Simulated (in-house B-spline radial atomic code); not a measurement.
# Ir: ionisation energy by several methods

How far do functionals differ on the ionisation energy of Ir? Each run solves Ir and then the next ion ([Xe] 4f14 5d7 6s1).

Method: Dirac-Coulomb, several functionals; spherical all-electron atom at the radial basis limit. Code: in-house B-spline radial atomic code version 1.

### Step 1. What is computed

```
element       : iridium (Z = 77)
charge        : 0
electrons     : 77
configuration : [Xe] 4f14 5d7 6s2
nucleus       : Fermi, rms radius 5.403 fm
```

Outer shells as boxes (Hund's rule):

[Xe] 4f14 5d7 6s2
```
[Xe] core
4f [↑↓][↑↓][↑↓][↑↓][↑↓][↑↓][↑↓]
5d [↑↓][↑↓][↑ ][↑ ][↑ ]
6s [↑↓]
```

The boxes only draw the filling; these runs are spin-restricted and spherical.

### Step 2. LDA (VWN5)

Input settings:

```ini
Z = 77
electrons = 77.0
configuration = [Xe] 4f14 5d7 6s2
hamiltonian = dirac
method = lda,vwn
spin_polarised = False
nucleus = fermi
rms_radius = 5.4032
mass_number = 193
atomic_mass = 192.962923753
speed_of_light = 137.035999084
```

### Step 3. relativistic LDA

Settings: those of step 2 with these lines changed.

```diff
@@ -4,3 +4,3 @@
 hamiltonian = dirac
-method = lda,vwn
+method = lda_x_rel,vwn
 spin_polarised = False
```

### Step 4. PW91

Settings: those of step 3 with these lines changed.

```diff
@@ -4,3 +4,3 @@
 hamiltonian = dirac
-method = lda_x_rel,vwn
+method = pw91,pw91
 spin_polarised = False
```

### Step 5. PBE

Settings: those of step 4 with these lines changed.

```diff
@@ -4,3 +4,3 @@
 hamiltonian = dirac
-method = pw91,pw91
+method = pbe,pbe
 spin_polarised = False
```

### Step 6. BP86

Settings: those of step 5 with these lines changed.

```diff
@@ -4,3 +4,3 @@
 hamiltonian = dirac
-method = pbe,pbe
+method = b88,p86
 spin_polarised = False
```

### Step 7. RPBE

Settings: those of step 6 with these lines changed.

```diff
@@ -4,3 +4,3 @@
 hamiltonian = dirac
-method = b88,p86
+method = rpbe,pbe
 spin_polarised = False
```

The tabulated ionisation energy is 8.96702 ± 0.00022 eV (measured; NIST Atomic Spectra Database). What does each method give, and which comes nearest?

As calculated:

| method | rung | total energy (hartree) | ΔSCF (eV) | −ε highest (eV) | ΔSCF less tabulated (eV) |
| --- | --- | --- | --- | --- | --- |
| LDA (VWN5) | LDA | -17844.4913 | 10.179 | 6.586 (6s1/2) | +1.212 |
| relativistic LDA | LDA | -17808.9156 | 10.137 | 6.553 (6s1/2) | +1.170 |
| PW91 | GGA | -17856.2871 | 9.958 | 6.401 (6s1/2) | +0.991 |
| PBE | GGA | -17854.5442 | 9.884 | 6.336 (6s1/2) | +0.917 |
| BP86 | GGA | -17856.6769 | 10.068 | 6.506 (6s1/2) | +1.101 |
| RPBE | GGA | -17855.0592 | 9.775 | 6.249 (6s1/2) | +0.808 |

**Reading.** The tabulated ionisation energy is 8.96702 ± 0.00022 eV (measured; NIST Atomic Spectra Database). RPBE comes nearest (+0.808 eV) and LDA (VWN5) is farthest (+1.212 eV, 14 %). All methods miss on the same side by much the same amount, which points to something that they share. PBE is off by +0.917 eV. Open shells are averaged (over orientations, and over spins where the run is restricted), while tables refer to the lowest levels. For the semilocal functionals minus the highest level recovers only 64 to 65 % of their own ΔSCF value, a mark of self-interaction.

**Sources of the measured values.**

From NIST Atomic Spectra Database: ionisation energy of Ir 8.96702 eV.

Run times: 6 timed runs behind this took 2.9 to 3.3 s of wall time each (median 3.1 s), on one thread (processor not recorded).
